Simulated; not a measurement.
# Ta4N5: O on a N site

What does O on a N site do to the electrons of Ta4N5? The defect is relaxed in a supercell and its densities are compared with the perfect crystal's.

Method: DFT PBE, scalar-relativistic, plane waves, PAW.

**1. The structure to begin with**

Symmetry: I4/m, No. 87, tetragonal system. The conventional cell has a = 6.873 Å, b = 6.873 Å, c = 4.275 Å, α = 90.00°, β = 90.00°, γ = 90.00°. Ta (site symmetry m) has 6 N at 2.07 to 2.21 Å as nearest neighbours. Around N (site symmetry 4/m) lie 4 Ta at 2.07 Å. Around N (site symmetry m) lie 5 Ta at 2.15 to 2.21 Å.

Structure file:

```cif
data_structure
_symmetry_space_group_name_H-M 'I4/m'
_symmetry_Int_Tables_number 87
_cell_length_a 6.8725
_cell_length_b 6.8725
_cell_length_c 4.2750
_cell_angle_alpha 90.000
_cell_angle_beta 90.000
_cell_angle_gamma 90.000
_cell_volume 201.91
loop_
_atom_site_label
_atom_site_type_symbol
_atom_site_symmetry_multiplicity
_atom_site_Wyckoff_symbol
_atom_site_fract_x
_atom_site_fract_y
_atom_site_fract_z
_atom_site_occupancy
Ta1 Ta 8 h 0.60542 0.78282 0.00000 1
N1 N 2 b 0.00000 0.00000 0.50000 1
N2 N 8 h 0.30904 0.90847 0.00000 1
```

The runs take a perfect supercell of 54 atoms; the defect goes to fractional position (0.500, 0.500, 0.000).

**2. The perfect supercell**

File input.yaml:

```yaml
crystal:
  lattice:
    - [3.43627, -3.43627, -6.412429]
    - [-3.436271, 3.436271, -6.412429]
    - [6.872541, 6.872541, -4.274953]
  atoms:
    - { symbol: Ta, position: [0.346591, 0.523994, 0.194123] }
    - { symbol: Ta, position: [0.346591, 0.523994, 0.694123] }
    - { symbol: Ta, position: [0.679924, 0.857327, 0.194123] }
    - { symbol: Ta, position: [0.679924, 0.857327, 0.694123] }
    - { symbol: Ta, position: [0.013258, 0.19066, 0.194123] }
    - { symbol: Ta, position: [0.013258, 0.19066, 0.694123] }
    - { symbol: Ta, position: [0.664556, 0.27631, 0.088701] }
    - { symbol: Ta, position: [0.664556, 0.27631, 0.588701] }
    - { symbol: Ta, position: [0.997889, 0.609643, 0.088701] }
    - { symbol: Ta, position: [0.997889, 0.609643, 0.588701] }
    - { symbol: Ta, position: [0.331223, 0.942976, 0.088701] }
    - { symbol: Ta, position: [0.331223, 0.942976, 0.588701] }
    - { symbol: Ta, position: [0.668777, 0.057024, 0.411299] }
    - { symbol: Ta, position: [0.668777, 0.057024, 0.911299] }
    - { symbol: Ta, position: [0.002111, 0.390357, 0.411299] }
    - { symbol: Ta, position: [0.002111, 0.390357, 0.911299] }
    - { symbol: Ta, position: [0.335444, 0.72369, 0.411299] }
    - { symbol: Ta, position: [0.335444, 0.72369, 0.911299] }
    - { symbol: Ta, position: [0.986742, 0.80934, 0.305877] }
    - { symbol: Ta, position: [0.986742, 0.80934, 0.805877] }
    - { symbol: Ta, position: [0.320076, 0.142673, 0.305877] }
    - { symbol: Ta, position: [0.320076, 0.142673, 0.805877] }
    - { symbol: Ta, position: [0.653409, 0.476006, 0.305877] }
    - { symbol: Ta, position: [0.653409, 0.476006, 0.805877] }
    - { symbol: "N", position: [0.5, 0.5, 0.0] }
    - { symbol: "N", position: [0.5, 0.5, 0.5] }
    - { symbol: "N", position: [0.833334, 0.833333, 0.0] }
    - { symbol: "N", position: [0.833334, 0.833333, 0.5] }
    - { symbol: "N", position: [0.166666, 0.166667, 0.0] }
    - { symbol: "N", position: [0.166666, 0.166667, 0.5] }
    - { symbol: "N", position: [0.164035, 0.763463, 0.108753] }
    - { symbol: "N", position: [0.164035, 0.763463, 0.608753] }
    - { symbol: "N", position: [0.497369, 0.096796, 0.108753] }
    - { symbol: "N", position: [0.497369, 0.096796, 0.608753] }
    - { symbol: "N", position: [0.830702, 0.430129, 0.108753] }
    - { symbol: "N", position: [0.830702, 0.430129, 0.608753] }
    - { symbol: "N", position: [0.508849, 0.291342, 0.299714] }
    - { symbol: "N", position: [0.508849, 0.291342, 0.799714] }
    - { symbol: "N", position: [0.842182, 0.624676, 0.299714] }
    - { symbol: "N", position: [0.842182, 0.624676, 0.799714] }
    - { symbol: "N", position: [0.175515, 0.958009, 0.299714] }
    - { symbol: "N", position: [0.175515, 0.958009, 0.799714] }
    - { symbol: "N", position: [0.824485, 0.041991, 0.200286] }
    - { symbol: "N", position: [0.824485, 0.041991, 0.700286] }
    - { symbol: "N", position: [0.157818, 0.375324, 0.200286] }
    - { symbol: "N", position: [0.157818, 0.375324, 0.700286] }
    - { symbol: "N", position: [0.491151, 0.708658, 0.200286] }
    - { symbol: "N", position: [0.491151, 0.708658, 0.700286] }
    - { symbol: "N", position: [0.169298, 0.569871, 0.391247] }
    - { symbol: "N", position: [0.169298, 0.569871, 0.891247] }
    - { symbol: "N", position: [0.502631, 0.903204, 0.391247] }
    - { symbol: "N", position: [0.502631, 0.903204, 0.891247] }
    - { symbol: "N", position: [0.835965, 0.236537, 0.391247] }
    - { symbol: "N", position: [0.835965, 0.236537, 0.891247] }
basis:
  ecutwfc: 420
  fft_grid_basis: typed
kpoints:
  mp_grid: { grid: [2, 2, 1] }
hamiltonian:
  xc: pbe
  pseudopotentials: { kind: paw }
scf:
  occupations: { method: gaussian, width: 0.05 }
output:
  forces: true
  stress: false
  eigenvalues: true
  bader: false
  write_density: true
  volumetric_format: npy
```

Command:

```console
dft run input.yaml --threads 8 --pin off --max-ram 16384MiB --backend cpu --events-out ev --progress --plain --runs-dir out
```

Standard output, cut to the lines that bear on the results:

```text
Warning: the atoms were moved onto the symmetric positions of the space group found under crystal.symmetry.tolerance 1.0e-5 (fractional; no operation is sought that the atoms, as they stand in a round, miss by more than twice it, and no atom is moved by as much as it), and the run uses [...]
Warning: RAYON_NUM_THREADS=8 ignored (pool sized by the plan → 8); use --threads N
[...]
Pseudopotentials: kind: paw
Pseudopotential: Ta, paw, valence charge 13, recommended cutoff 420 eV (normal), Ta.paw
Pseudopotential: N, paw, valence charge 5, recommended cutoff 420 eV (normal), N.paw
Functional definition: PBE
[...]
Crystal: 54 atoms, lattice volume = 605.741 Å³
Basis set: ecut = 420 eV, 11849 PW (Γ), exchange–correlation on 108×108×144 points (8 copies of the dense FFT grid, shifted against one another)
[...]
SCF iter   9: F=-249952.133991 eV  HF=-249952.133991 eV  |F-HF|=3.64e-9  |Δ(HF+E_count)|=   3.93e-9  Δρ=1.29e-6  dr2=7.88e-9  ethr=2.16e-11  ⟨swp⟩=16.8  Hψ=7383  notcnv=0
[...]
SCF converged after 9 iterations
Free energy (F): -249952.133991 eV
[...]
E sigma→0 (E₀):  -249952.122303 eV
Entropy (-TS):   -0.023376 eV (-0.433 meV/atom)
Fermi energy:    18.092252 eV
[...]
--- Forces (eV/Å), atoms counted from 1 ---
  atom   1  Ta    -0.30119126     0.29059778     0.04072826
  atom   2  Ta    -0.30119126     0.29059778     0.04072826
  atom   3  Ta    -0.30119126     0.29059778     0.04072826
  atom   4  Ta    -0.30119126     0.29059778     0.04072826
  atom   5  Ta    -0.30119126     0.29059778     0.04072826
  atom   6  Ta    -0.30119126     0.29059778     0.04072826
  atom   7  Ta    -0.00698419    -0.07269482     0.01197610
  atom   8  Ta    -0.00698419    -0.07269482     0.01197610
[...]
--- Band table (eV) ---
[...]
```

Run time: 9.2 s. Hardware: 8 threads of Arm Neoverse V2, shared host; peak memory 3.1 GiB.

**3. Relaxing the defect cell**


File input.yaml:

```yaml
crystal:
  lattice:
    - [3.43627, -3.43627, -6.412429]
    - [-3.436271, 3.436271, -6.412429]
    - [6.872541, 6.872541, -4.274953]
  atoms:
    - { symbol: Ta, position: [0.3456572746, 0.5228574485, 0.1888894174], spin: 0.5 }
    - { symbol: Ta, position: [0.346591, 0.523994, 0.694123] }
    - { symbol: Ta, position: [0.679924, 0.857327, 0.194123] }
    - { symbol: Ta, position: [0.679924, 0.857327, 0.694123] }
    - { symbol: Ta, position: [0.013258, 0.19066, 0.194123] }
    - { symbol: Ta, position: [0.013258, 0.19066, 0.694123] }
    - { symbol: Ta, position: [0.6578705977, 0.2735157044, 0.090267049], spin: 0.5 }
    - { symbol: Ta, position: [0.664556, 0.27631, 0.588701] }
    - { symbol: Ta, position: [0.997889, 0.609643, 0.088701] }
    - { symbol: Ta, position: [0.997889, 0.609643, 0.588701] }
    - { symbol: Ta, position: [0.331223, 0.942976, 0.088701] }
    - { symbol: Ta, position: [0.331223, 0.942976, 0.588701] }
    - { symbol: Ta, position: [0.668777, 0.057024, 0.411299] }
    - { symbol: Ta, position: [0.668777, 0.057024, 0.911299] }
    - { symbol: Ta, position: [0.002111, 0.390357, 0.411299] }
    - { symbol: Ta, position: [0.002111, 0.390357, 0.911299] }
    - { symbol: Ta, position: [0.335444, 0.72369, 0.411299] }
    - { symbol: Ta, position: [0.3381277029, 0.7229524281, 0.9125008853], spin: 0.5 }
    - { symbol: Ta, position: [0.986742, 0.80934, 0.305877] }
    - { symbol: Ta, position: [0.986742, 0.80934, 0.805877] }
    - { symbol: Ta, position: [0.320076, 0.142673, 0.305877] }
    - { symbol: Ta, position: [0.320076, 0.142673, 0.805877] }
    - { symbol: Ta, position: [0.653409, 0.476006, 0.305877] }
    - { symbol: Ta, position: [0.656927289, 0.4821184861, 0.7999111567], spin: 0.5 }
    - { symbol: O, position: [0.5007114923, 0.5000313885, -0.0017890895], spin: 0.5 }
    - { symbol: "N", position: [0.5, 0.5, 0.5] }
    - { symbol: "N", position: [0.833334, 0.833333, 0.0] }
    - { symbol: "N", position: [0.833334, 0.833333, 0.5] }
    - { symbol: "N", position: [0.166666, 0.166667, 0.0] }
    - { symbol: "N", position: [0.166666, 0.166667, 0.5] }
    - { symbol: "N", position: [0.1659903679, 0.7641667377, 0.1133291054] }
    - { symbol: "N", position: [0.164035, 0.763463, 0.608753] }
    - { symbol: "N", position: [0.4964926868, 0.0980853142, 0.1123982237] }
    - { symbol: "N", position: [0.497369, 0.096796, 0.608753] }
    - { symbol: "N", position: [0.8319819276, 0.4385796531, 0.1055856874] }
    - { symbol: "N", position: [0.830702, 0.430129, 0.608753] }
    - { symbol: "N", position: [0.5132209011, 0.2862119569, 0.2993071842] }
    - { symbol: "N", position: [0.5129582878, 0.2900230513, 0.7988392908] }
    - { symbol: "N", position: [0.842182, 0.624676, 0.299714] }
    - { symbol: "N", position: [0.8342032604, 0.6177051883, 0.802453503] }
    - { symbol: "N", position: [0.175515, 0.958009, 0.299714] }
    - { symbol: "N", position: [0.175515, 0.958009, 0.799714] }
    - { symbol: "N", position: [0.824485, 0.041991, 0.200286] }
    - { symbol: "N", position: [0.824485, 0.041991, 0.700286] }
    - { symbol: "N", position: [0.1520971875, 0.3778685673, 0.2067224397] }
    - { symbol: "N", position: [0.157818, 0.375324, 0.700286] }
    - { symbol: "N", position: [0.4844933771, 0.7101024302, 0.2014344904] }
    - { symbol: "N", position: [0.4904685916, 0.7109756672, 0.7010270395] }
    - { symbol: "N", position: [0.169298, 0.569871, 0.391247] }
    - { symbol: "N", position: [0.1642306589, 0.568265028, 0.8881366053] }
    - { symbol: "N", position: [0.502631, 0.903204, 0.391247] }
    - { symbol: "N", position: [0.5008692188, 0.9054277242, 0.8922128646] }
    - { symbol: "N", position: [0.835965, 0.236537, 0.391247] }
    - { symbol: "N", position: [0.8372509503, 0.2417383071, 0.8891274027] }
magnetization:
  spin_polarized: true
basis:
  ecutwfc: 420
  fft_grid_basis: typed
kpoints:
  mp_grid: { grid: [2, 2, 1] }
hamiltonian:
  xc: pbe
  pseudopotentials: { kind: paw }
scf:
  occupations: { method: gaussian, width: 0.05 }
output:
  forces: true
  stress: false
  eigenvalues: false
  bader: false
  write_density: false
  volumetric_format: npy
  populations: true
relax:
  adjacent_minimum: "off"
  max_steps: 30
  f_tol: 0.05
```

Command:

```console
dft run input.yaml --threads 8 --pin off --max-ram 16384MiB --backend cpu --events-out ev --progress --plain --runs-dir out
```

Standard output:

```text
settings of this run that can trade accuracy for cost: output.eigenvalues: false. Do not mix this run's numbers with those of runs without the same settings; the input reference describes each key
Warning: RAYON_NUM_THREADS=8 ignored (pool sized by the plan → 8); use --threads N
Engine: dft, aarch64-unknown-linux-gnu
[... 2 set-up lines as earlier in the session ...]
Pseudopotential: O, paw, valence charge 6, recommended cutoff 420 eV (normal), O.paw
[... 2 set-up lines as earlier in the session ...]
  parameter kappa = 0.804
  parameter beta = 0.06672455060314922
  exchange = pbe_x(kappa = kappa, mu = beta*pi^2/3)
  correlation = pbe_c(beta = beta)
Crystal: 54 atoms, lattice volume = 605.741 Å³
Basis set: ecut = 420 eV, 11849 PW (Γ), exchange–correlation on 108×108×144 points (8 copies of the dense FFT grid, shifted against one another)
Bands: 287, of which v1, the nominal top of the filled ones, is band 232 counted from 1 (231 counted from 0)
Symmetry: 1 space group operations
Space group: P1 (ITA 1), of the structure as read, at distance tolerance 8.5e-5 Å
Magnetic group: BNS 1.1 (UNI 1), of the structure as read, at distance tolerance 8.5e-5 Å
k-points: 4
Non-local potential: Ta, projectors of the file, l = 0: 3, l = 1: 2, l = 2: 2, l = 3: 1
Non-local potential: O, projectors of the file, l = 0: 2, l = 1: 2, l = 2: 1
Non-local potential: N, projectors of the file, l = 0: 2, l = 1: 2, l = 2: 1
PAW form: soft (Blöchl's): semilocal exchange-correlation on the pseudo side does not see the compensation charge
PAW one-centre angular grid: Ta, 590 points (default); XC on 64 Gauss nodes
PAW one-centre angular grid: O, 110 points (default); XC on 64 Gauss nodes
PAW one-centre angular grid: N, 110 points (default); XC on 64 Gauss nodes
Initial density: superposition of atomic densities (chi_scale 0.1, normalization cell, long waves kept (reshape's long-wave potential 0.15 eV rms))
Starting moments: Σ|m| = 2.5 μB on 5 of 54 sites
Initial wavefunctions: pseudopotential atomic-orbital guess
Functional: x = pbe(κ = 0.804, μ = 0.2195149727645171), c = pbe(β = 0.06672455060314922)
SCF iter   1: F=—  HF=-250145.791839 eV  |F-HF|=—  |Δ(HF+E_count)|=         —  Δρ=4.39e-2 (↑4.39e-2 ↓3.90e-2)  dr2=5.97e1  dr2_m=2.56e-1  M=0.464 μB ∫|m|=0.872 μB  β_m=0.30  ethr=3.10e-3  ⟨swp⟩=6.1  Hψ=8495  notcnv=0  defer=138
Mixer restart at iter 1: flushing history
preconditioner: auto → Kerker (q_TF=auto, 2.609 Å⁻¹)  [metal: Δε(μ)=0.033 eV  Ē_g=10.120 eV  σ=0.050 eV  W_gap=0.36  n_scr=190 (ndim 8)  ℏωp=24.8 eV  f_vac=0.000  D(μ)=11.97/eV (n_scr^D=68)]
spin=Collinear: Kerker preconditioning applied to the charge; magnetization (m = ρ↑ − ρ↓) channel mixes plain (no charge-response kernel on spin).
SCF iter   2: F=—  HF=-250136.883564 eV  |F-HF|=—  |Δ(HF+E_count)|=    8.91e0  Δρ=2.63e-2 (↑2.63e-2 ↓2.30e-2)  dr2=2.55e1  dr2_m=1.44e-1  M=0.400 μB ∫|m|=0.741 μB  β_m=0.48  ethr=3.10e-3  ⟨swp⟩=2.5  Hψ=3788  notcnv=0  defer=394
SCF iter   3: F=—  HF=-250133.070765 eV  |F-HF|=—  |Δ(HF+E_count)|=    3.81e0  Δρ=1.09e-2 (↑1.09e-2 ↓1.09e-2)  dr2=5.98e0  dr2_m=2.09e-2  M=0.234 μB ∫|m|=0.454 μB  β_m=0.74  ethr=3.10e-3  ⟨swp⟩=3.0  Hψ=3540  notcnv=0  defer=394
SCF iter   4: F=—  HF=-250133.243412 eV  |F-HF|=—  |Δ(HF+E_count)|=   1.73e-1  Δρ=3.49e-3 (↑3.12e-3 ↓3.49e-3)  dr2=4.43e-1  dr2_m=9.23e-4  M=0.052 μB ∫|m|=0.116 μB  β_m=0.83  ethr=1.29e-3  ⟨swp⟩=3.1  Hψ=3722  notcnv=0  defer=397
SCF iter   5: F=—  HF=-250133.539342 eV  |F-HF|=—  |Δ(HF+E_count)|=   2.96e-1  Δρ=2.13e-3 (↑2.08e-3 ↓2.13e-3)  dr2=2.50e-1  dr2_m=1.44e-4  M=0.024 μB ∫|m|=0.056 μB  β_m=0.91  ethr=9.57e-5  ⟨swp⟩=3.2  Hψ=3607  notcnv=0  defer=396
SCF iter   6: F=—  HF=-250133.577400 eV  |F-HF|=—  |Δ(HF+E_count)|=         —  Δρ=1.15e-3 (↑1.13e-3 ↓1.15e-3)  dr2=1.20e-1  dr2_m=2.21e-5  M=0.011 μB ∫|m|=0.021 μB  β_m=0.91  ethr=5.40e-5  ⟨swp⟩=3.0  Hψ=3444  notcnv=0  defer=396
[... 124 lines left out ...]
    - { symbol: N, position: [0.8325528197743789, 0.8331251174067936, 0.00016247869289063915] }
    - { symbol: N, position: [0.8333841887051681, 0.8341086397205496, 0.499509338157344] }
    - { symbol: N, position: [0.1668676378339188, 0.16682962482290542, 0.00039573600175700453] }
    - { symbol: N, position: [0.16642397525484331, 0.16605069488341476, 0.5007747422443274] }
    - { symbol: N, position: [0.15771225266216465, 0.7683845253840869, 0.10902069682331526] }
    - { symbol: N, position: [0.16212930763526578, 0.7648228142468583, 0.6090422059421666] }
    - { symbol: N, position: [0.4927370472175691, 0.10050926638316685, 0.10876339679943915] }
    - { symbol: N, position: [0.4942045535899006, 0.09738742223776042, 0.6096087828040703] }
    - { symbol: N, position: [0.8255076558341605, 0.4338431039626296, 0.10820272805927786] }
    - { symbol: N, position: [0.8283787805114702, 0.43135117829653036, 0.6082012132420249] }
    - { symbol: N, position: [0.5057420959845256, 0.29345581076380944, 0.3016992222066122] }
    - { symbol: N, position: [0.5060538540418231, 0.29376774258074007, 0.8026013482224305] }
    - { symbol: N, position: [0.8403583254883229, 0.6260768416062825, 0.3002875283734709] }
    - { symbol: N, position: [0.8389683827804522, 0.6260634646907474, 0.8012886092466323] }
    - { symbol: N, position: [0.17386779336625335, 0.960389839033509, 0.29955167161684393] }
    - { symbol: N, position: [0.17470866070572832, 0.9583393851869788, 0.8010500501582254] }
    - { symbol: N, position: [0.8249294052081645, 0.04197042076743979, 0.19895633471644408] }
    - { symbol: N, position: [0.8254489887238399, 0.040002817116590594, 0.7006240345244144] }
    - { symbol: N, position: [0.16038641148826197, 0.3742577373524103, 0.19946916825747796] }
    - { symbol: N, position: [0.15867747635828044, 0.37418092433503897, 0.7004796377696585] }
    - { symbol: N, position: [0.4935165037472701, 0.7062090231023456, 0.19734486260838358] }
    - { symbol: N, position: [0.4935396294743788, 0.7066770534119087, 0.6988156095129046] }
    - { symbol: N, position: [0.17129328276873834, 0.5696445056158451, 0.38991990418695677] }
    - { symbol: N, position: [0.1739778909388141, 0.5664032270706314, 0.8918265870514106] }
    - { symbol: N, position: [0.5047320214911337, 0.9029274193396821, 0.39072997809375776] }
    - { symbol: N, position: [0.5064372975967281, 0.8995660418204545, 0.8913903049755485] }
    - { symbol: N, position: [0.8374580559628647, 0.23621182926126522, 0.3910404606075584] }
    - { symbol: N, position: [0.8396545454678837, 0.23408112088212296, 0.8910784349280694] }
--- Löwdin populations: 54 sites ---
  site symbol       q [e]    m [muB]
     0     Ta     11.9904    -0.0000
     1     Ta     11.9991     0.0000
     2     Ta     12.0098    -0.0000
     3     Ta     11.9986    -0.0000
     4     Ta     12.0037    -0.0000
     5     Ta     11.9931    -0.0000
     6     Ta     12.0125    -0.0000
     7     Ta     12.0471    -0.0000
     8     Ta     12.0458    -0.0000
     9     Ta     12.0359    -0.0000
    10     Ta     12.0435    -0.0000
    11     Ta     12.0345    -0.0000
    12     Ta     12.0393    -0.0000
    13     Ta     12.0417    -0.0000
    14     Ta     12.0220    -0.0000
    15     Ta     12.0398    -0.0000
    16     Ta     12.0430     0.0000
    17     Ta     12.0186     0.0000
    18     Ta     11.9854     0.0000
    19     Ta     12.0034     0.0000
    20     Ta     11.9942     0.0000
    21     Ta     12.0084     0.0000
    22     Ta     11.9938     0.0000
    23     Ta     11.9679    -0.0000
    24      O      6.6212     0.0000
    25      N      5.6526     0.0000
    26      N      5.6497    -0.0000
    27      N      5.6568     0.0000
    28      N      5.6491     0.0000
    29      N      5.6572     0.0000
    30      N      5.7371     0.0000
    31      N      5.7389     0.0000
    32      N      5.7392     0.0000
    33      N      5.7339     0.0000
    34      N      5.7384    -0.0000
    35      N      5.7174     0.0000
    36      N      5.7547    -0.0000
    37      N      5.7443    -0.0000
    38      N      5.7577    -0.0000
    39      N      5.7480     0.0000
    40      N      5.7565    -0.0000
    41      N      5.7354    -0.0000
    42      N      5.7331    -0.0000
    43      N      5.7553    -0.0000
    44      N      5.7515     0.0000
    45      N      5.7571     0.0000
    46      N      5.7453    -0.0000
    47      N      5.7595    -0.0000
    48      N      5.7303    -0.0000
    49      N      5.7407    -0.0000
    50      N      5.7358     0.0000
    51      N      5.7406     0.0000
    52      N      5.7440    -0.0000
    53      N      5.7499     0.0000
  spilling = 0.004098 (of n_electrons = 463.000000)
settings of this run that can trade accuracy for cost: output.eigenvalues: false. Do not mix this run's numbers with those of runs without the same settings; the input reference describes each key
```

Wall time 95 s (8 threads of Arm Neoverse V2, shared host); peak memory 5.2 GiB.

| step | energy from step 1 (eV) | largest force component (eV/Å) |
| --- | --- | --- |
| 1 | 0.000 | 2.252 |
| 2 | -0.777 | 0.596 |
| 3 | -0.905 | 0.173 |
| 4 | -0.922 | 0.083 |
| 5 | -0.926 | 0.040 |

[end of part 1 of 3]
